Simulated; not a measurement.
# C₃H₁₀OSi: inputs that go wrong

3 inputs were typed for C₃H₁₀OSi. Each is run as it stands; the log then has to tell whether the result can be used.

Computed with an electronic-structure code, Gaussian basis. Level: the settings change from run to run.

## (1) The relaxed structure

An earlier PBE0-D4 in a triple-zeta def2 set relaxation fixed the geometry.

SMILES `CC(C)(O)[SiH3]`, 15 atoms, charge 0, spin multiplicity 1.

Atoms are counted from 1 here; the program's logs count them from 0.

Bond lengths: C1–C2 1.522 Å, C1–H6 1.098 Å, C1–H7 1.093 Å, C1–H8 1.092 Å, C2–C3 1.522 Å, C2–O4 1.428 Å, C2–Si5 1.905 Å, C3–H9 1.098 Å, C3–H10 1.093 Å, C3–H11 1.092 Å, O4–H12 0.964 Å, Si5–H13 1.490 Å, Si5–H14 1.486 Å, Si5–H15 1.486 Å. Angles: C2–C1–H6 110.0°, C2–C1–H7 111.6°, C2–C1–H8 111.1°, H6–C1–H7 107.5°, H6–C1–H8 108.0°, H7–C1–H8 108.5°, C1–C2–C3 110.8°, C1–C2–O4 110.2°, C1–C2–Si5 110.7°, C3–C2–O4 110.2°, C3–C2–Si5 110.7°, O4–C2–Si5 104.0°, C2–C3–H9 110.0°, C2–C3–H10 111.6°, C2–C3–H11 111.1°, H9–C3–H10 107.5°, H9–C3–H11 108.0°, H10–C3–H11 108.5° and more.

## (2) Input 1

in.yaml

```yaml
crystal:
  periodic: [false, false, false]
  atoms:
    - {symbol: C, position_ang: [-0.445469, 0.230990, 0.506382]}
    - {symbol: C, position_ang: [0.002312, -0.285872, -0.084537]}
    - {symbol: C, position_ang: [0.730130, -0.186493, 0.267917]}
    - {symbol: O, position_ang: [-0.239868, -0.921184, -0.209213]}
    - {symbol: Si, position_ang: [-0.213612, 0.397539, -1.011879]}
    - {symbol: H, position_ang: [-0.453156, 0.139190, 1.398078]}
    - {symbol: H, position_ang: [-0.364518, 0.763448, 0.692000]}
    - {symbol: H, position_ang: [-1.316846, 0.270181, 0.477541]}
    - {symbol: H, position_ang: [1.019419, -0.500638, 0.913776]}
    - {symbol: H, position_ang: [1.070510, 0.372698, 0.462175]}
    - {symbol: H, position_ang: [1.277348, -0.504423, -0.072620]}
    - {symbol: H, position_ang: [-0.301709, -1.456268, 0.374989]}
    - {symbol: H, position_ang: [0.351159, 1.413782, -1.068099]}
    - {symbol: H, position_ang: [0.322610, -0.185671, -1.978234]}
    - {symbol: H, position_ang: [-1.151397, 0.390509, -1.393989]}
basis:
  gaussian: {orbitals: cc-pVTZ-DK}
hamiltonian: {xc: {name: B97}}
```

The run is started by

```
> dft run in.yaml --threads 4 --pin off --events-out ev --progress --plain --max-ram 10444MiB
```

What it wrote:

```text
Functional definition: B97
  name "B97"
  cite "Becke, J. Chem. Phys. 107, 8554 (1997) doi:10.1063/1.475007"
  parameter cx = 0.1943
  parameter cx0 = 0.8094
  parameter cx1 = 0.5073
  parameter cx2 = 0.7481
  parameter css0 = 0.1737
  parameter css1 = 2.3487
  parameter css2 = -2.4868
  parameter cos0 = 0.9454
  parameter cos1 = 0.7471
  parameter cos2 = -4.5961
  exchange = spin_sum(e_x_unif_s*poly(b97_u_x, cx0, cx1, cx2)) + cx*exact_x
  correlation = spin_sum(e_c_pw_same_spin*poly(b97_u_same, css0, css1, css2))
      + integral(e_c_pw_opposite_spin*poly(b97_u_opposite, cos0, cos1, cos2))
1547 factors; their error is unknown
mean field evaluation 1: about -12936.8710 eV, gradient 2.7e2 eV
mean field evaluation 2: about -12305.3813 eV, gradient 5.8e2 eV
mean field evaluation 4: about -13033.5047 eV, gradient 4.8e1 eV
mean field evaluation 8: about -13036.9281 eV, gradient 5.2e-1 eV
mean field evaluation 16: about -13036.9340 eV, gradient 6.3e-4 eV
mean field -13036.93396477 eV, -479.0984864542 hartree, gradient 4.2e-5 eV, S^2 0.000000; 0 other end points of the search recorded, 0 dependent functions left out
reference -13036.93398947 eV, -479.0984873619 hartree; 25, 25 occupied and 269, 269 virtual orbitals, 1547 factors
Total energy: -13036.93398947 eV, -479.0984873619 hartree
Relativity: scalar
```

Run time: 7.5 s. Hardware: 4 threads of Intel Xeon Platinum 8488C, shared host; peak memory 0.76 GiB.

Diagnosis: It ended without an error, which proves nothing about the input. The geometry is squeezed well below its size. The shortest distance is 0.57 Å (C1–H7), against 0.96 Å in the relaxed molecule. Its coordinates are also moved off the relaxed structure (shortest distance 0.57 Å, against 0.96 Å), and have to be restored too. Its energy is no property of the relaxed molecule. Cure: use the relaxed coordinates.

## (3) Input 2

in.yaml

```yaml
crystal:
  periodic: [false, false, false]
  atoms:
    - {symbol: C, position_ang: [-1.030783, 0.433533, 0.993289]}
    - {symbol: C, position_ang: [-0.079502, -0.276073, 0.040723]}
    - {symbol: C, position_ang: [1.333413, -0.298060, 0.605558]}
    - {symbol: O, position_ang: [-0.532425, -1.607611, -0.208634]}
    - {symbol: Si, position_ang: [-0.106078, 0.548488, -1.676860]}
    - {symbol: H, position_ang: [-1.027114, -0.067338, 1.969884]}
    - {symbol: H, position_ang: [-0.735631, 1.473177, 1.156939]}
    - {symbol: H, position_ang: [-2.053082, 0.419136, 0.609997]}
    - {symbol: H, position_ang: [1.339655, -0.799120, 1.582045]}
    - {symbol: H, position_ang: [1.724024, 0.712121, 0.752948]}
    - {symbol: H, position_ang: [2.012199, -0.839536, -0.056453]}
    - {symbol: H, position_ang: [-0.541527, -2.083216, 0.629733]}
    - {symbol: H, position_ang: [0.350391, 1.959933, -1.540945]}
    - {symbol: H, position_ang: [0.810811, -0.166352, -2.601866]}
    - {symbol: H, position_ang: [-1.486153, 0.540318, -2.226957]}
basis:
  gaussian: {orbitals: def2-mTZVPP, final_grid: {core_spheres: 1, valence_spheres: 1, degree: 3}}
hamiltonian: {xc: {name: r2SCAN}}
```

Same command.

What it wrote, shortened:

```text
Functional definition: r2SCAN
  name "r2SCAN"
  cite "Furness, Kaplan, Ning, Perdew & Sun, J. Phys. Chem. Lett. 11, 8208 (2020) doi:10.1021/acs.jpclett.0c02405"
  cite "Furness, Kaplan, Ning, Perdew & Sun, J. Phys. Chem. Lett. 11, 9248 (2020) doi:10.1021/acs.jpclett.0c03077"
  parent r2scan
[...]
1527 factors; their error is unknown
[...]
a density is far from that of the atoms, so the factors are made again for it
1924 factors; integrals over basis functions are off by at most 1.0e-3 eV
mean field -13364.44297772 eV, -491.1342206865 hartree, gradient 2.0e-5 eV, S^2 0.000000; 0 other end points of the search recorded, 0 dependent functions left out
reference -13364.44301207 eV, -491.1342219489 hartree; 25, 25 occupied and 133, 133 virtual orbitals, 1924 factors
Total energy: -13364.44301207 eV, -491.1342219489 hartree
```

Wall time 6 s (4 threads of Intel Xeon Platinum 8488C, shared host); peak memory 0.69 GiB.

**Diagnosis.** The run converged, but a converged run isn't a right one. The integration grid is far too coarse. Its energy carries the error of the grid. Cure: drop final_grid and take the default grid.

## (4) Input 3

in.yaml

```yaml
crystal:
  periodic: [false, false, false]
  atoms:
    - {symbol: C, position_ang: [-1.030783, 0.433533, 0.993289]}
    - {symbol: C, position_ang: [-0.079502, -0.276073, 0.040723]}
    - {symbol: C, position_ang: [1.333413, -0.298060, 0.605558]}
    - {symbol: O, position_ang: [-0.532425, -1.607611, -0.208634]}
    - {symbol: Si, position_ang: [-0.106078, 0.548488, -1.676860]}
    - {symbol: H, position_ang: [-1.027114, -0.067338, 1.969884]}
    - {symbol: H, position_ang: [-0.735631, 1.473177, 1.156939]}
    - {symbol: H, position_ang: [-2.053082, 0.419136, 0.609997]}
    - {symbol: H, position_ang: [1.339655, -0.799120, 1.582045]}
    - {symbol: H, position_ang: [1.724024, 0.712121, 0.752948]}
    - {symbol: H, position_ang: [2.012199, -0.839536, -0.056453]}
    - {symbol: H, position_ang: [-0.541527, -2.083216, 0.629733]}
    - {symbol: H, position_ang: [0.350391, 1.959933, -1.540945]}
    - {symbol: H, position_ang: [0.810811, -0.166352, -2.601866]}
    - {symbol: H, position_ang: [-1.486153, 0.540318, -2.226957]}
basis:
  gaussian: {orbitals: "6-31G*"}
total_charge: 4
magnetization: {spin_polarized: true, initial_magnetization: 0}
hamiltonian: {xc: {name: PBE0}, dispersion: d3bj}
scf: {lower_state_search: off}
```

Launched as before.

What it wrote, shortened:

```text
Functional definition: PBE0
  name "PBE0"
  cite "Adamo & Barone, J. Chem. Phys. 110, 6158 (1999) doi:10.1063/1.478522"
  cite "Perdew, Burke & Ernzerhof, Phys. Rev. Lett. 77, 3865 (1996) doi:10.1103/PhysRevLett.77.3865"
  parent pbe
[...]
1046 factors; integrals over basis functions are off by at most 7.2e-4 eV
[...]
mean field -13111.96869211 eV, -481.8559618235 hartree, gradient 2.6e-6 eV, S^2 1.817041; 0 other end points of the search recorded, 0 dependent functions left out
reference -13111.96871412 eV, -481.8559626325 hartree; 23, 23 occupied and 76, 76 virtual orbitals, 1046 factors
Total energy: -13112.26121465 eV, -481.8667118284 hartree
Checks for a lower state left out: stability, starts, cluster_reference, orbital_swaps, neighbouring_geometries, increment
```

It took 3.2 s on 4 threads of Intel Xeon Platinum 8488C, shared host; peak memory 0.69 GiB.

Diagnosis: It ended without an error, which proves nothing about the input. The charge is far from anything that the molecule holds. It asks for charge +4; the species has 0. Its energy belongs to another ion. To mend it, type the charge that the molecule really has.

## (5) How the tries ended

| input | level | ended | cause | time |
| --- | --- | --- | --- | --- |
| 1 | B97/cc-pVTZ-DK | converged | the geometry is squeezed well below its size | 7.5 s |
| 2 | r2SCAN/def2-mTZVPP | converged | the integration grid is far too coarse | 6 s |
| 3 | PBE0/6-31G* | converged | the charge is far from anything that the molecule holds | 3.2 s |

**Reading.** 3 converged. The dangerous case is the input that converges on a wrong geometry, charge, spin, basis or grid: often only a look at the input shows it.
